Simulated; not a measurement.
# C₂H₅ClSi: Born-Oppenheimer dynamics

What does C₂H₅ClSi do in its first 10 fs with a Langevin thermostat, with the temperature set to 1500 K?

Method: revPBE/def2-SVP; program: unnamed code, Gaussian basis.

### Step 1. Structure used throughout

The structure was relaxed beforehand with PBE0-D4 in a triple-zeta def2 set.

SMILES `ClC1C[SiH2]1`, 9 atoms, charge 0, spin multiplicity 1.

Atoms are counted from 1 here; the program's logs count them from 0.

Bond lengths: Cl1–C2 1.761 Å, C2–C3 1.532 Å, C2–Si4 1.855 Å, C2–H5 1.084 Å, C3–Si4 1.853 Å, C3–H6 1.086 Å, C3–H7 1.085 Å, Si4–H8 1.475 Å, Si4–H9 1.478 Å. Angles: Cl1–C2–C3 117.2°, Cl1–C2–Si4 122.4°, Cl1–C2–H5 110.3°, C3–C2–Si4 65.5°, C3–C2–H5 115.4°, Si4–C2–H5 119.3°, C2–C3–Si4 65.7°, C2–C3–H6 115.0°, C2–C3–H7 116.2°, Si4–C3–H6 116.3°, Si4–C3–H7 122.5°, H6–C3–H7 113.0°, C2–Si4–C3 48.8°, C2–Si4–H8 118.2°, C2–Si4–H9 119.0°, C3–Si4–H8 118.0°, C3–Si4–H9 120.5°, H8–Si4–H9 115.9°.

### Step 2. The run

Input file in.yaml:

```yaml
crystal:
  periodic: [false, false, false]
  atoms:
    - {symbol: Cl, position_ang: [-0.610223, -0.416648, -2.254300]}
    - {symbol: C, position_ang: [-0.442613, 0.373488, -0.689860]}
    - {symbol: C, position_ang: [0.930378, 0.305063, -0.014273]}
    - {symbol: Si, position_ang: [-0.417520, -0.575086, 0.903898]}
    - {symbol: H, position_ang: [-0.899637, 1.356646, -0.714453]}
    - {symbol: H, position_ang: [1.659255, -0.322263, -0.518184]}
    - {symbol: H, position_ang: [1.345745, 1.248875, 0.324094]}
    - {symbol: H, position_ang: [-0.452814, -2.048147, 0.838683]}
    - {symbol: H, position_ang: [-1.023871, 0.031775, 2.107296]}
basis:
  gaussian: {orbitals: def2-SVP}
hamiltonian: {xc: {name: revPBE}}
md: {timestep: 0.5 fs, n_steps: 20, ensemble: nvt_langevin, temperature: 1500, initial_velocities: maxwell_boltzmann, friction: 0.01, seed: 490}
```

Launch:

```bash
dft run in.yaml --threads 2 --pin off --events-out ev --progress --plain --max-ram 4352MiB
```

Standard output:

```text
Functional definition: revPBE
  name "revPBE"
  cite "Zhang & Yang, Phys. Rev. Lett. 80, 890 (1998) doi:10.1103/PhysRevLett.80.890"
  cite "Perdew, Burke & Ernzerhof, Phys. Rev. Lett. 77, 3865 (1996) doi:10.1103/PhysRevLett.77.3865"
  parameter kappa = 1.245
  parameter beta = 0.06672455060314922
  exchange = pbe_x(kappa = kappa, mu = beta*pi^2/3)
  correlation = pbe_c(beta = beta)
997 factors; their error is unknown
mean field evaluation 1: about -22532.7021 eV, gradient 5.9e1 eV
mean field evaluation 2: about -22503.7025 eV, gradient 1.1e2 eV
mean field evaluation 4: about -22541.7928 eV, gradient 7.8e0 eV
mean field evaluation 8: about -22541.8770 eV, gradient 2.4e-1 eV
mean field evaluation 16: about -22541.8771 eV, gradient 2.2e-5 eV
mean field -22541.87714907 eV, -828.3987057954 hartree, gradient 2.2e-5 eV, S^2 0.000000; 0 other end points of the search recorded, 0 dependent functions left out
the calculation of the forces begins
reference -22541.87718958 eV, -828.3987072840 hartree; 24, 24 occupied and 65, 65 virtual orbitals, 997 factors
md step     0: t =     0.00 fs  T =  1333.3 K  F+E_penalty+E_count = -22541.87714907 eV  E_kin = 1.551120 eV  (27 SCF iters)
these checks for a lower state are left out or cut short: starts, cluster_reference, orbital_swaps, neighbouring_geometries, increment
997 factors; their error is unknown
mean field -22541.88392348 eV, -828.3989547503 hartree, gradient 1.9e-5 eV, S^2 0.000000; 0 other end points of the search recorded, 0 dependent functions left out
the calculation of the forces begins
reference -22541.88396415 eV, -828.3989562448 hartree; 24, 24 occupied and 65, 65 virtual orbitals, 997 factors
md step     1: t =     0.50 fs  T =  1364.6 K  F+E_penalty+E_count = -22541.88392348 eV  E_kin = 1.587481 eV  (30 SCF iters)
these checks for a lower state are left out or cut short: starts, cluster_reference, orbital_swaps, neighbouring_geometries, increment
997 factors; their error is unknown
mean field -22541.86405919 eV, -828.3982247509 hartree, gradient 1.9e-5 eV, S^2 0.000000; 0 other end points of the search recorded, 0 dependent functions left out
the calculation of the forces begins
reference -22541.86409999 eV, -828.3982262504 hartree; 24, 24 occupied and 65, 65 virtual orbitals, 997 factors
md step     2: t =     1.00 fs  T =  1367.4 K  F+E_penalty+E_count = -22541.86405919 eV  E_kin = 1.590786 eV  (31 SCF iters)
these checks for a lower state are left out or cut short: starts, cluster_reference, orbital_swaps, neighbouring_geometries, increment
997 factors; their error is unknown
mean field evaluation 32: about -22541.8825 eV, gradient 1.5e0 eV
mean field -22541.81924660 eV, -828.3965779186 hartree, gradient 1.9e-5 eV, S^2 0.000000; 0 other end points of the search recorded, 0 dependent functions left out
the calculation of the forces begins
reference -22541.81928753 eV, -828.3965794229 hartree; 24, 24 occupied and 65, 65 virtual orbitals, 997 factors
md step     3: t =     1.50 fs  T =  1301.8 K  F+E_penalty+E_count = -22541.81924660 eV  E_kin = 1.514489 eV  (30 SCF iters)
these checks for a lower state are left out or cut short: starts, cluster_reference, orbital_swaps, neighbouring_geometries, increment
997 factors; their error is unknown
mean field -22541.76028809 eV, -828.3944112333 hartree, gradient 2.0e-5 eV, S^2 0.000000; 0 other end points of the search recorded, 0 dependent functions left out
the calculation of the forces begins
reference -22541.76032915 eV, -828.3944127422 hartree; 24, 24 occupied and 65, 65 virtual orbitals, 997 factors
md step     4: t =     2.00 fs  T =  1150.6 K  F+E_penalty+E_count = -22541.76028809 eV  E_kin = 1.338547 eV  (31 SCF iters)
these checks for a lower state are left out or cut short: starts, cluster_reference, orbital_swaps, neighbouring_geometries, increment
997 factors; their error is unknown
mean field -22541.69020344 eV, -828.3918356701 hartree, gradient 2.0e-5 eV, S^2 0.000000; 0 other end points of the search recorded, 0 dependent functions left out
the calculation of the forces begins
reference -22541.69024462 eV, -828.3918371832 hartree; 24, 24 occupied and 65, 65 virtual orbitals, 997 factors
md step     5: t =     2.50 fs  T =  1106.3 K  F+E_penalty+E_count = -22541.69020344 eV  E_kin = 1.287022 eV  (30 SCF iters)
these checks for a lower state are left out or cut short: starts, cluster_reference, orbital_swaps, neighbouring_geometries, increment
997 factors; their error is unknown
mean field -22541.60401500 eV, -828.3886683033 hartree, gradient 2.0e-5 eV, S^2 0.000000; 0 other end points of the search recorded, 0 dependent functions left out
the calculation of the forces begins
reference -22541.60405628 eV, -828.3886698202 hartree; 24, 24 occupied and 65, 65 virtual orbitals, 997 factors
md step     6: t =     3.00 fs  T =  1062.4 K  F+E_penalty+E_count = -22541.60401500 eV  E_kin = 1.235966 eV  (31 SCF iters)
these checks for a lower state are left out or cut short: starts, cluster_reference, orbital_swaps, neighbouring_geometries, increment
997 factors; their error is unknown
mean field evaluation 64: about -22541.5049 eV, gradient 1.6e-3 eV
mean field -22541.50492536 eV, -828.3850268262 hartree, gradient 2.1e-5 eV, S^2 0.000000; 0 other end points of the search recorded, 0 dependent functions left out
the calculation of the forces begins
reference -22541.50496673 eV, -828.3850283463 hartree; 24, 24 occupied and 65, 65 virtual orbitals, 997 factors
md step     7: t =     3.50 fs  T =  1002.2 K  F+E_penalty+E_count = -22541.50492536 eV  E_kin = 1.165917 eV  (30 SCF iters)
these checks for a lower state are left out or cut short: starts, cluster_reference, orbital_swaps, neighbouring_geometries, increment
997 factors; their error is unknown
mean field -22541.40576143 eV, -828.3813826191 hartree, gradient 2.1e-5 eV, S^2 0.000000; 0 other end points of the search recorded, 0 dependent functions left out
the calculation of the forces begins
reference -22541.40580286 eV, -828.3813841414 hartree; 24, 24 occupied and 65, 65 virtual orbitals, 997 factors
md step     8: t =     4.00 fs  T =   879.0 K  F+E_penalty+E_count = -22541.40576143 eV  E_kin = 1.022616 eV  (31 SCF iters)
these checks for a lower state are left out or cut short: starts, cluster_reference, orbital_swaps, neighbouring_geometries, increment
997 factors; their error is unknown
mean field -22541.31536961 eV, -828.3780607809 hartree, gradient 2.2e-5 eV, S^2 0.000000; 0 other end points of the search recorded, 0 dependent functions left out
the calculation of the forces begins
reference -22541.31541106 eV, -828.3780623042 hartree; 24, 24 occupied and 65, 65 virtual orbitals, 997 factors
md step     9: t =     4.50 fs  T =   814.3 K  F+E_penalty+E_count = -22541.31536961 eV  E_kin = 0.947253 eV  (30 SCF iters)
these checks for a lower state are left out or cut short: starts, cluster_reference, orbital_swaps, neighbouring_geometries, increment
997 factors; their error is unknown
mean field -22541.23527774 eV, -828.3751174589 hartree, gradient 2.2e-5 eV, S^2 0.000000; 0 other end points of the search recorded, 0 dependent functions left out
the calculation of the forces begins
reference -22541.23531920 eV, -828.3751189824 hartree; 24, 24 occupied and 65, 65 virtual orbitals, 997 factors
md step    10: t =     5.00 fs  T =   816.7 K  F+E_penalty+E_count = -22541.23527774 eV  E_kin = 0.950065 eV  (32 SCF iters)
these checks for a lower state are left out or cut short: starts, cluster_reference, orbital_swaps, neighbouring_geometries, increment
997 factors; their error is unknown
mean field -22541.16576418 eV, -828.3725628828 hartree, gradient 2.3e-5 eV, S^2 0.000000; 0 other end points of the search recorded, 0 dependent functions left out
the calculation of the forces begins
reference -22541.16580562 eV, -828.3725644054 hartree; 24, 24 occupied and 65, 65 virtual orbitals, 997 factors
md step    11: t =     5.50 fs  T =   806.2 K  F+E_penalty+E_count = -22541.16576418 eV  E_kin = 0.937889 eV  (31 SCF iters)
these checks for a lower state are left out or cut short: starts, cluster_reference, orbital_swaps, neighbouring_geometries, increment
997 factors; their error is unknown
mean field evaluation 96: about -22541.1774 eV, gradient 3.9e-3 eV
mean field -22541.10834214 eV, -828.3704526615 hartree, gradient 2.3e-5 eV, S^2 0.000000; 0 other end points of the search recorded, 0 dependent functions left out
the calculation of the forces begins
reference -22541.10838352 eV, -828.3704541824 hartree; 24, 24 occupied and 65, 65 virtual orbitals, 997 factors
md step    12: t =     6.00 fs  T =   739.3 K  F+E_penalty+E_count = -22541.10834214 eV  E_kin = 0.860103 eV  (31 SCF iters)
these checks for a lower state are left out or cut short: starts, cluster_reference, orbital_swaps, neighbouring_geometries, increment
997 factors; their error is unknown
mean field -22541.05902493 eV, -828.3686402876 hartree, gradient 2.4e-5 eV, S^2 0.000000; 0 other end points of the search recorded, 0 dependent functions left out
the calculation of the forces begins
reference -22541.05906625 eV, -828.3686418060 hartree; 24, 24 occupied and 65, 65 virtual orbitals, 997 factors
md step    13: t =     6.50 fs  T =   747.6 K  F+E_penalty+E_count = -22541.05902493 eV  E_kin = 0.869764 eV  (31 SCF iters)
these checks for a lower state are left out or cut short: starts, cluster_reference, orbital_swaps, neighbouring_geometries, increment
997 factors; their error is unknown
mean field -22541.02121487 eV, -828.3672507937 hartree, gradient 2.4e-5 eV, S^2 0.000000; 0 other end points of the search recorded, 0 dependent functions left out
the calculation of the forces begins
reference -22541.02125611 eV, -828.3672523090 hartree; 24, 24 occupied and 65, 65 virtual orbitals, 997 factors
md step    14: t =     7.00 fs  T =   683.8 K  F+E_penalty+E_count = -22541.02121487 eV  E_kin = 0.795486 eV  (31 SCF iters)
these checks for a lower state are left out or cut short: starts, cluster_reference, orbital_swaps, neighbouring_geometries, increment
997 factors; their error is unknown
mean field -22540.99441258 eV, -828.3662658276 hartree, gradient 2.4e-5 eV, S^2 0.000000; 0 other end points of the search recorded, 0 dependent functions left out
the calculation of the forces begins
reference -22540.99445372 eV, -828.3662673395 hartree; 24, 24 occupied and 65, 65 virtual orbitals, 997 factors
md step    15: t =     7.50 fs  T =   668.2 K  F+E_penalty+E_count = -22540.99441258 eV  E_kin = 0.777400 eV  (32 SCF iters)
these checks for a lower state are left out or cut short: starts, cluster_reference, orbital_swaps, neighbouring_geometries, increment
997 factors; their error is unknown
mean field evaluation 128: about -22540.9671 eV, gradient 2.4e-5 eV
mean field -22540.96711300 eV, -828.3652625864 hartree, gradient 2.4e-5 eV, S^2 0.000000; 0 other end points of the search recorded, 0 dependent functions left out
the calculation of the forces begins
reference -22540.96715406 eV, -828.3652640952 hartree; 24, 24 occupied and 65, 65 virtual orbitals, 997 factors
md step    16: t =     8.00 fs  T =   710.8 K  F+E_penalty+E_count = -22540.96711300 eV  E_kin = 0.826957 eV  (31 SCF iters)
these checks for a lower state are left out or cut short: starts, cluster_reference, orbital_swaps, neighbouring_geometries, increment
997 factors; their error is unknown
mean field -22540.94501079 eV, -828.3644503452 hartree, gradient 2.5e-5 eV, S^2 0.000000; 0 other end points of the search recorded, 0 dependent functions left out
the calculation of the forces begins
reference -22540.94505177 eV, -828.3644518513 hartree; 24, 24 occupied and 65, 65 virtual orbitals, 997 factors
997 factors; their error is unknown
mean field -22540.94501079 eV, -828.3644503452 hartree, gradient 2.8e-5 eV, S^2 0.000000; 1 other end points of the search recorded, 0 dependent functions left out
the calculation of the forces begins
reference -22540.94505177 eV, -828.3644518513 hartree; 24, 24 occupied and 65, 65 virtual orbitals, 997 factors
md step    17: t =     8.50 fs  T =   677.8 K  F+E_penalty+E_count = -22540.94501079 eV  E_kin = 0.788549 eV  (29 SCF iters)
these checks for a lower state are left out or cut short: starts, cluster_reference, orbital_swaps, neighbouring_geometries, increment
997 factors; their error is unknown
mean field evaluation 160: about -22540.9359 eV, gradient 2.2e-1 eV
mean field -22540.93602305 eV, -828.3641200520 hartree, gradient 2.5e-5 eV, S^2 0.000000; 0 other end points of the search recorded, 0 dependent functions left out
the calculation of the forces begins
reference -22540.93606398 eV, -828.3641215559 hartree; 24, 24 occupied and 65, 65 virtual orbitals, 997 factors
md step    18: t =     9.00 fs  T =   708.3 K  F+E_penalty+E_count = -22540.93602305 eV  E_kin = 0.824018 eV  (32 SCF iters)
these checks for a lower state are left out or cut short: starts, cluster_reference, orbital_swaps, neighbouring_geometries, increment
997 factors; their error is unknown
mean field -22540.95489575 eV, -828.3648136107 hartree, gradient 2.5e-5 eV, S^2 0.000000; 0 other end points of the search recorded, 0 dependent functions left out
the calculation of the forces begins
reference -22540.95493664 eV, -828.3648151135 hartree; 24, 24 occupied and 65, 65 virtual orbitals, 997 factors
md step    19: t =     9.50 fs  T =   744.6 K  F+E_penalty+E_count = -22540.95489575 eV  E_kin = 0.866238 eV  (32 SCF iters)
these checks for a lower state are left out or cut short: starts, cluster_reference, orbital_swaps, neighbouring_geometries, increment
997 factors; their error is unknown
mean field -22541.00761074 eV, -828.3667508509 hartree, gradient 2.5e-5 eV, S^2 0.000000; 0 other end points of the search recorded, 0 dependent functions left out
the calculation of the forces begins
reference -22541.00765163 eV, -828.3667523536 hartree; 24, 24 occupied and 65, 65 virtual orbitals, 997 factors
997 factors; their error is unknown
mean field evaluation 192: about -22541.0076 eV, gradient 2.9e-2 eV
mean field -22541.00761074 eV, -828.3667508509 hartree, gradient 2.8e-5 eV, S^2 0.000000; 1 other end points of the search recorded, 0 dependent functions left out
the calculation of the forces begins
reference -22541.00765163 eV, -828.3667523536 hartree; 24, 24 occupied and 65, 65 virtual orbitals, 997 factors
md step    20: t =    10.00 fs  T =   765.7 K  F+E_penalty+E_count = -22541.00761074 eV  E_kin = 0.890781 eV  (29 SCF iters)
Total energy: -22541.00765163 eV, -828.3667523536 hartree
Atom 0 at    -0.592038    -0.394734    -2.241574 Å, force    -0.210101     0.281513    -0.519654 eV/Å
Atom 1 at    -0.455099     0.486073    -0.684210 Å, force     2.118692    -3.141885     0.354370 eV/Å
Atom 2 at     0.968095     0.473815    -0.078488 Å, force    -2.266878     1.238535     2.882614 eV/Å
Atom 3 at    -0.462548    -0.676565     0.849467 Å, force     0.558950     0.723023    -0.005389 eV/Å
Atom 4 at    -1.070453     1.340328    -0.580134 Å, force    -0.640457     1.618916    -0.133745 eV/Å
Atom 5 at     1.794387    -0.185677    -0.041656 Å, force     1.056736    -1.527445    -1.575538 eV/Å
Atom 6 at     1.308113     1.287074     0.616082 Å, force    -0.660761     0.226901    -0.590152 eV/Å
Atom 7 at    -0.303146    -2.201448     0.798220 Å, force    -0.067873     0.728663    -0.202560 eV/Å
Atom 8 at    -1.096171    -0.111711     2.102088 Å, force     0.111692    -0.148222    -0.209946 eV/Å
Dipole moment:     0.022472     0.063506     0.345464 e Å
```

It took 16 s on 2 threads of Intel Xeon 6975P-C, shared host.

### Step 3. The trajectory

Step by step, with energies from the first frame:

```
time (fs)  T (K)  potential (meV)  C3–Si4 (Å)
      0.0   1333              0.0       1.853
      0.5   1365             -6.8       1.865
      1.0   1367             13.1       1.877
      1.5   1302             57.9       1.889
      2.0   1151            116.9       1.901
      2.5   1106            186.9       1.912
      3.0   1062            273.1       1.923
      3.5   1002            372.2       1.933
      4.0    879            471.4       1.943
      4.5    814            561.8       1.953
      5.0    817            641.9       1.963
      5.5    806            711.4       1.973
      6.0    739            768.8       1.983
      6.5    748            818.1       1.993
      7.0    684            855.9       2.003
      7.5    668            882.7       2.012
      8.0    711            910.0       2.022
      8.5    678            932.1       2.031
      9.0    708            941.1       2.040
      9.5    745            922.3       2.049
     10.0    766            869.5       2.057
```

Positions (Å) and forces (eV/Å) at 10.0 fs:

```xyz
9

Cl   -0.592   -0.395   -2.242   -0.210    0.282   -0.520
C    -0.455    0.486   -0.684    2.119   -3.142    0.354
C     0.968    0.474   -0.078   -2.267    1.239    2.883
Si   -0.463   -0.677    0.849    0.559    0.723   -0.005
H    -1.070    1.340   -0.580   -0.640    1.619   -0.134
H     1.794   -0.186   -0.042    1.057   -1.527   -1.576
H     1.308    1.287    0.616   -0.661    0.227   -0.590
H    -0.303   -2.201    0.798   -0.068    0.729   -0.203
H    -1.096   -0.112    2.102    0.112   -0.148   -0.210
```

### Step 4. Outcome

| quantity | value |
| --- | --- |
| length | 20 steps of 0.5 fs |
| temperature, first and last frame | 1333, 766 K |
| temperature, second half | mean 734 K, from 668 to 817 K |
| swing of the potential | 948 meV |
| range of C3–Si4 | 1.853 to 2.057 Å |

In words: From 1333 K at the start the temperature swings between 668 and 1367 K: with 9 atoms it has no steady value yet; starting near a minimum, about half of the kinetic energy flows into the potential. The first value differs from the one set because the log counts other degrees of freedom than the draw of velocities did. C3–Si4 swings most, by 0.20 Å; no bond breaks. A run of 10 fs gives no averages.
